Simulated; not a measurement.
# AlN: response to strain

AlN is deformed so: equal xx and yy strain of -2 %. What stress and forces result, by LAPW, PAW and all-electron datasets made for the crystal?

Computed with an electronic-structure code (DFT PBE, scalar-relativistic, unless a step's input says otherwise).

### Step 1. The structure to begin with

The structure is hexagonal, space group P6_3mc (No. 186). The conventional cell has a = 3.111 Å, b = 3.111 Å, c = 4.978 Å, α = 90.00°, β = 90.00°, γ = 120.00°. Around Al (site symmetry 3m) lie 4 N at 1.89 to 1.92 Å. N (site symmetry 3m) is surrounded by 4 Al at 1.89 to 1.92 Å.

As a file:

```xyz
4
Lattice="3.1110 0.0000 0.0000 -1.5555 2.6942 0.0000 0.0000 0.0000 4.9780" Properties=species:S:1:pos:R:3 pbc="T T T"
Al    0.0000    1.7961    0.0000
Al    1.5555    0.8981    2.4890
N     0.0000    1.7961    1.9165
N     1.5555    0.8981    4.4055
```

Atoms are numbered in the order of the input: Al1, Al2, N3, N4.

### Step 2. The deformed structure

Space group P6_3mc before, P6_3mc after.

### Step 3. Full-potential LAPW

input.yaml reads:

```yaml
crystal:
  lattice:
    - [3.0487821086, 0.0, 0.0]
    - [-1.5243910543, 2.6403227566, 0.0]
    - [0.0, 0.0, 4.978]
  atoms:
    - { symbol: Al, position: [0.3333333333, 0.6666666667, 0.0] }
    - { symbol: Al, position: [0.6666666667, 0.3333333333, 0.5] }
    - { symbol: "N", position: [0.3333333333, 0.6666666667, 0.385] }
    - { symbol: "N", position: [0.6666666667, 0.3333333333, 0.885] }
kpoints:
  mp_grid: { grid: [11, 11, 6] }
  band_path:
    path:
      - [0.0, 0.0, 0.0]
      - [0.5, 0.0, 0.0]
      - [0.3333333333, 0.3333333333, 0.0]
      - [0.0, 0.0, 0.0]
      - [0.0, 0.0, 0.5]
      - [0.5, 0.0, 0.5]
      - [0.3333333333, 0.3333333333, 0.5]
      - [0.0, 0.0, 0.5]
      - [0.5, 0.0, 0.5]
    npoints: 5
scf:
  occupations: { method: fermi_dirac, width: 0.02 }
hamiltonian:
  xc: pbe
  pseudopotentials: { kind: all_electron, lapw: { basis_error: 0.001 } }
output:
  forces: true
  stress: true
  eigenvalues: true
```

The run is started by

```
$ dft run input.yaml --threads 1 --pin off --max-ram 4096MiB --backend cpu --events-out ev --progress --plain --runs-dir out
```

Output:

```text
LAPW: plane waves up to 10.195 Å⁻¹, error target 1.0e-3 eV per atom; small_component_spin mean_spin; N in spheres of 0.886 Å, 7 of its electrons in bands, Dirac shells []; Al in spheres of 0.965 Å, 11 of its electrons in bands, Dirac shells []
Engine: dft
Pseudopotentials: kind: all_electron
Pseudopotential: Al, LAPW, valence charge 11, Koelling and Harmon's equation, gaussian nucleus
Pseudopotential: N, LAPW, valence charge 7, Koelling and Harmon's equation, gaussian nucleus
Functional definition: PBE
  parameter kappa = 0.804
  parameter beta = 0.06672455060314922
  exchange = pbe_x(kappa = kappa, mu = beta*pi^2/3)
  correlation = pbe_c(beta = beta)
Crystal: 4 atoms, lattice volume = 40.072 Å³
Basis set: ecut = 395.994933153897 eV, 701 PW (Γ), exchange–correlation at level 2
Bands: 22, of which v1, the nominal top of the filled ones, is band 18 counted from 1 (17 counted from 0)
Symmetry: 12 space group operations
Space group: P63mc (ITA 186), of the structure as read, at distance tolerance 3.4e-5 Å
k-points: 64 of 726 (time reversal used)
Non-local potential: Al, projectors of the file, none
Non-local potential: N, projectors of the file, none
Initial density: superposition of atomic densities (chi_scale 0.1, normalization cell, long waves kept (reshape's long-wave potential 0.00 eV rms))
Initial wavefunctions: plane waves of lowest kinetic energy (no species holds an atomic orbital)
Functional: x = pbe(κ = 0.804, μ = 0.2195149727645171), c = pbe(β = 0.06672455060314922)
iter 1 solved again at ethr=3.23e-2 eV; its pass at ethr=1.00e-1 eV (dr2=1.16e1 eV) is discarded
SCF iter   1: F=—  HF=-16205.629772 eV  |F-HF|=—  |Δ(HF+E_count)|=         —  Δρ=1.58e-1  dr2=1.16e1  ethr=3.23e-2  ⟨swp⟩=2.0  Hψ=9659  notcnv=0
preconditioner: auto → none  [insulator: Δε(μ)=6.242 eV  Ē_g=15.034 eV  σ=0.020 eV  W_gap=1.00  n_scr=10 (ndim 8)  ℏωp=23.5 eV  f_vac=0.000  D(μ)=0.00/eV (n_scr^D=0)  ε∞_Penn≈3.4]
iter 2 solved again at ethr=1.37e-3 eV; its pass at ethr=3.23e-2 eV (dr2=4.92e-1 eV) is discarded
SCF iter   2: F=—  HF=-16201.277003 eV  |F-HF|=—  |Δ(HF+E_count)|=    4.35e0  Δρ=4.52e-2  dr2=4.94e-1  ethr=1.37e-3  ⟨swp⟩=2.0  Hψ=7579  notcnv=0
SCF iter   3: F=—  HF=-16200.694140 eV  |F-HF|=—  |Δ(HF+E_count)|=   5.83e-1  Δρ=1.75e-2  dr2=1.00e-1  ethr=1.37e-3  ⟨swp⟩=3.0  Hψ=4903  notcnv=0
SCF iter   4: F=—  HF=-16200.693985 eV  |F-HF|=—  |Δ(HF+E_count)|=         —  Δρ=3.41e-4  dr2=3.17e-5  ethr=2.79e-4  ⟨swp⟩=2.0  Hψ=4288  notcnv=0
the basis was enlarged: its passes take 702.5 KiB over the memory plan, 1 of 1 planned eigensolver slots
SCF iter   5: F=—  HF=-16200.693649 eV  |F-HF|=—  |Δ(HF+E_count)|=   3.36e-4  Δρ=2.35e-4  dr2=1.61e-5  ethr=8.81e-8  ⟨swp⟩=3.0  Hψ=4547  notcnv=0
SCF iter   6: F=—  HF=-16200.693640 eV  |F-HF|=—  |Δ(HF+E_count)|=   9.38e-6  Δρ=9.30e-5  dr2=1.26e-6  ethr=4.48e-8  ⟨swp⟩=3.0  Hψ=4433  notcnv=0
SCF iter   7: F=-16200.693639 eV  HF=-16200.693639 eV  |F-HF|=4.91e-9  |Δ(HF+E_count)|=   4.62e-7  Δρ=1.22e-5  dr2=2.58e-8  ethr=3.51e-9  ⟨swp⟩=3.0  Hψ=4376  notcnv=0
SCF 1 converged in 7 iterations: F = -16200.693639 eV  dr2 = 2.58e-8
NSCF: frozen V_eff on 41 k-points
SCF converged after 7 iterations
Free energy (F): -16200.693639 eV
Harris-Foulkes:  -16200.693639 eV  (|F-HF|=4.91e-9)
Internal energy: -16200.693639 eV  (E = F + TS)
E sigma→0 (E₀):  -16200.693639 eV
Fermi energy:    11.462136 eV
--- Per-component energies (eV) ---
  E_band       = -2392.643724
  E_kinetic    = 16229.815121
  E_xc         = -1396.403987
  E_electrostatic = -31034.104773  (all electrons and nuclei)
  E_smearing   = -0.000000  (= −TS)
  E_closure    = 0.000000  (closes the sum)
  E_atoms      = -16171.050877  (free atoms, spherical and without spin; not in F)
  Σ components = -16200.693639   (vs F -16200.693639, Δ=0.00e0)
  Basis errors (estimates in eV, not in F): energy 5.0e-4 per atom: plane waves 4.6e-4 (2.9e-4 summed), levels above the bands 2.0e-185, relativity 3.9e-8, radial functions 4.3e-5, core shells 9.2e-12; eigenvalues (radial functions only) 1.3e-6; not estimated: angular momenta, meshes, grids; target (lapw.basis_error) 1.0e-3; muffin-tin radii N 0.886 Å, Al 0.965 Å
--- Forces (eV/Å), atoms counted from 1 ---
  atom   1  Al    -0.00000000    -0.00000000     0.44336984
  atom   2  Al    -0.00000000     0.00000000     0.44336984
  atom   3  N      0.00000000    -0.00000000    -0.44334473
  atom   4  N     -0.00000000     0.00000000    -0.44334473
  max |Σ_I F_I| component: 5.02e-5 eV/Å
--- Stress (GPa, compression-positive) ---
       17.445338      -0.000000       0.000000
        0.000000      17.445338       0.000000
        0.000000       0.000000       5.727415
  P = ⅓ Tr σ = 13.5394 GPa (135.394 kbar)
--- Band table (eV; the first three rows and the last of 64) ---
  k-point 0: bands = ["-364.3044", "-364.3044", "-91.2169", "-91.2157", "-52.6990", "-52.6866", "-52.6715", "-52.6715", "-52.6695", "-52.6695", "-6.2516", "-4.0624", "2.9728", "8.3605", "8.3605", "8.9661", "8.9661", "9.1729", "13.7403", "16.4224", "20.0809", "20.8262"]
  k-point 1: bands = ["-364.3044", "-364.3044", "-91.2168", "-91.2158", "-52.6982", "-52.6874", "-52.6714", "-52.6714", "-52.6696", "-52.6696", "-6.1436", "-4.2754", "3.3566", "8.3989", "8.3989", "8.5542", "8.9234", "8.9234", "14.2488", "16.4797", "19.9031", "20.7968"]
  k-point 2: bands = ["-364.3044", "-364.3044", "-91.2166", "-91.2160", "-52.6959", "-52.6897", "-52.6710", "-52.6710", "-52.6700", "-52.6700", "-5.8306", "-4.7802", "4.3633", "7.2194", "8.5056", "8.5056", "8.8084", "8.8084", "15.2458", "16.5059", "19.6174", "20.5429"]
  k-point 63: bands = ["-364.3044", "-364.3044", "-91.2154", "-91.2154", "-52.6926", "-52.6926", "-52.6778", "-52.6778", "-52.6762", "-52.6762", "-3.5518", "-3.5518", "4.1551", "4.1551", "5.3870", "5.3870", "8.3270", "8.3270", "16.3109", "16.3109", "17.5353", "17.5353"]
```

It took 47 s on 1 thread of Arm Neoverse V1, shared host; peak memory 0.39 GiB.

Read from it: pressure 13.54 GPa; gap 4.57 eV, direct at Γ; largest force 0.443 eV/Å.

### Step 4. PAW with frozen cores

input.yaml reads:

```yaml
crystal:
  lattice:
    - [3.0487821086, 0.0, 0.0]
    - [-1.5243910543, 2.6403227566, 0.0]
    - [0.0, 0.0, 4.978]
  atoms:
    - { symbol: Al, position: [0.3333333333, 0.6666666667, 0.0] }
    - { symbol: Al, position: [0.6666666667, 0.3333333333, 0.5] }
    - { symbol: "N", position: [0.3333333333, 0.6666666667, 0.385] }
    - { symbol: "N", position: [0.6666666667, 0.3333333333, 0.885] }
kpoints:
  mp_grid: { grid: [11, 11, 6] }
scf:
  occupations: { method: fermi_dirac, width: 0.02 }
hamiltonian:
  xc: pbe
  pseudopotentials: { kind: paw }
output:
  forces: true
  stress: true
  eigenvalues: true
  efg: { contact_densities: true }
```

The run is started by

```
$ dft run input.yaml --threads 1 --pin off --max-ram 4096MiB --backend cpu --events-out ev --progress --plain --runs-dir out
```

Output:

```text
[... 1 set-up line as earlier in the session ...]
Pseudopotentials: kind: paw
Pseudopotential: Al, paw, valence charge 3, recommended cutoff 420 eV (normal)
Pseudopotential: N, paw, valence charge 5, recommended cutoff 420 eV (normal)
[... 5 set-up lines as earlier in the session ...]
Crystal: 4 atoms, lattice volume = 40.072 Å³
Basis set: ecut = 420 eV, 785 PW (Γ), exchange–correlation on 48×48×72 points (8 copies of the dense FFT grid, shifted against one another)
Bands: 12, of which v1, the nominal top of the filled ones, is band 8 counted from 1 (7 counted from 0)
[... 2 set-up lines as earlier in the session ...]
k-points: 64 of 726 (time reversal used)
Non-local potential: Al, projectors of the file, l = 0: 2, l = 1: 2, l = 2: 1
Non-local potential: N, projectors of the file, l = 0: 2, l = 1: 2, l = 2: 1
PAW form: soft (Blöchl's): semilocal exchange-correlation on the pseudo side does not see the compensation charge
PAW one-centre angular grid: Al, 110 points (default); XC on 64 Gauss nodes
PAW one-centre angular grid: N, 110 points (default); XC on 64 Gauss nodes
Initial density: superposition of atomic densities (neutral atoms: chi_scale 0, normalization atom), corrected by the library's trained network
Initial wavefunctions: pseudopotential atomic-orbital guess
[... 1 set-up line as earlier in the session ...]
SCF iter   1: F=—  HF=-1848.382037 eV  |F-HF|=—  |Δ(HF+E_count)|=         —  Δρ=9.78e-4  dr2=2.64e-4  ethr=1.77e-3  ⟨swp⟩=6.2  Hψ=5257  notcnv=0
preconditioner: auto → none  [insulator: Δε(μ)=4.553 eV  Ē_g=13.464 eV  σ=0.020 eV  W_gap=1.00  n_scr=2 (ndim 8)  ℏωp=23.5 eV  f_vac=0.000  D(μ)=0.00/eV (n_scr^D=0)  ε∞_Penn≈4.0]
SCF iter   2: F=—  HF=-1848.382315 eV  |F-HF|=—  |Δ(HF+E_count)|=   2.78e-4  Δρ=4.34e-4  dr2=3.21e-5  ethr=1.65e-6  ⟨swp⟩=2.2  Hψ=1825  notcnv=0
SCF iter   3: F=—  HF=-1848.382249 eV  |F-HF|=—  |Δ(HF+E_count)|=   6.60e-5  Δρ=9.14e-5  dr2=1.23e-6  ethr=2.00e-7  ⟨swp⟩=3.0  Hψ=1433  notcnv=0
iter 4 did not close the SCF: its close was put off for the readings that it lacked (scf_convergence_deferred on its scf_iter line)
SCF iter   4: F=-1848.382253 eV  HF=-1848.382253 eV  |F-HF|=3.18e-8  |Δ(HF+E_count)|=   3.65e-6  Δρ=1.11e-5  dr2=2.02e-8  ethr=7.71e-9  ⟨swp⟩=2.3  Hψ=1274  notcnv=0
iter 5 did not close the SCF: its close was put off for the readings that it lacked (scf_convergence_deferred on its scf_iter line)
SCF iter   5: F=-1848.382253 eV  HF=-1848.382253 eV  |F-HF|=8.30e-11  |Δ(HF+E_count)|=   3.54e-8  Δρ=8.40e-7  dr2=1.28e-10  ethr=1.26e-10  ⟨swp⟩=2.2  Hψ=1259  notcnv=0
SCF iter   6: F=-1848.382253 eV  HF=-1848.382253 eV  |F-HF|=6.14e-12  |Δ(HF+E_count)|=  1.06e-10  Δρ=1.74e-7  dr2=5.30e-12  ethr=1.00e-12  ⟨swp⟩=1.0  Hψ=2398  notcnv=0
SCF 1 converged in 6 iterations: F = -1848.382253 eV  dr2 = 5.30e-12
SCF converged after 6 iterations
Free energy (F): -1848.382253 eV
Harris-Foulkes:  -1848.382253 eV  (|F-HF|=6.14e-12)
Internal energy: -1848.382253 eV  (E = F + TS)
E sigma→0 (E₀):  -1848.382253 eV
Fermi energy:    9.867178 eV
--- Per-component energies (eV) ---
  E_band       = 36.252363
  E_kinetic    = 322.848702
  E_local      = -440.636176  (includes V_loc(G=0)·N_el)
  E_nonlocal   = 111.742638
  E_hartree    = 153.450162
  E_xc         = -204.839470
  E_vxc        = -217.429103  (∫ρ·V_xc dr)
  E_paw        = -1190.955595  (= ΣΔE_a)
  E_vpaw       = -47.174213  (= ΣTr[D̂ρ^β])
  E_aug_tail   = 0.000195  (compensation charges beyond the density's cutoff)
  E_ewald      = -599.992709
  E_smearing   = -0.000000  (= −TS)
  E_closure    = -0.000000  (closes the sum)
  Σ components = -1848.382253   (vs F -1848.382253, Δ=0.00e0)
--- Forces (eV/Å), atoms counted from 1 ---
  atom   1  Al     0.00000000    -0.00000000     0.44161390
  atom   2  Al     0.00000000     0.00000000     0.44161390
  atom   3  N      0.00000000     0.00000000    -0.44163496
  atom   4  N      0.00000000    -0.00000000    -0.44163496
  max |Σ_I F_I| component: 4.21e-5 eV/Å
--- Stress (GPa, compression-positive) ---
       17.563404       0.000000       0.000000
        0.000000      17.563404       0.000000
        0.000000       0.000000       5.821095
  P = ⅓ Tr σ = 13.6493 GPa (136.493 kbar)
--- PAW observables at the nuclei: V_zz in 10²¹ V/m², potentials from the cell's mean, atoms counted from 1 ---
  atom   1  Al V_zz =    +1.331125   η = 0.0000   by run symmetry: allowed
            electrostatic potential = -1232.174874 V   contact ρ = 10081.692119 e/Å³
  atom   2  Al V_zz =    +1.331125   η = 0.0000   by run symmetry: allowed
            electrostatic potential = -1232.174874 V   contact ρ = 10081.692119 e/Å³
  atom   3  N  V_zz =    +0.458855   η = 0.0000   by run symmetry: allowed
            electrostatic potential = -517.376771 V   contact ρ = 1412.493269 e/Å³
  atom   4  N  V_zz =    +0.458855   η = 0.0000   by run symmetry: allowed
            electrostatic potential = -517.376771 V   contact ρ = 1412.493269 e/Å³
--- Band table (eV; the first three rows and the last of 64) ---
  k-point 0: bands = ["-7.8270", "-5.6462", "1.3925", "6.7717", "6.7717", "7.3743", "7.3743", "7.5816", "12.1415", "14.8386", "18.4902", "19.2462"]
  k-point 1: bands = ["-7.7195", "-5.8583", "1.7756", "6.8101", "6.8101", "6.9636", "7.3320", "7.3320", "12.6511", "14.8955", "18.3142", "19.2175"]
  k-point 2: bands = ["-7.4077", "-6.3613", "2.7798", "5.6305", "6.9163", "6.9163", "7.2176", "7.2176", "13.6503", "14.9190", "18.0337", "18.9742"]
  k-point 63: bands = ["-5.1391", "-5.1391", "2.5759", "2.5759", "3.8043", "3.8043", "6.7402", "6.7402", "14.7210", "14.7210", "15.9491", "15.9491"]
```

Wall time 3.9 s (1 thread of Arm Neoverse V1, shared host); peak memory 0.33 GiB.

Read from it: pressure 13.65 GPa; gap on the k mesh 4.56 eV; largest force 0.442 eV/Å; Vzz Al1 1.33 (η = 0.00), N3 0.46 (η = 0.00) (10²¹ V/m²).

(Continued in part 2 of 2.)
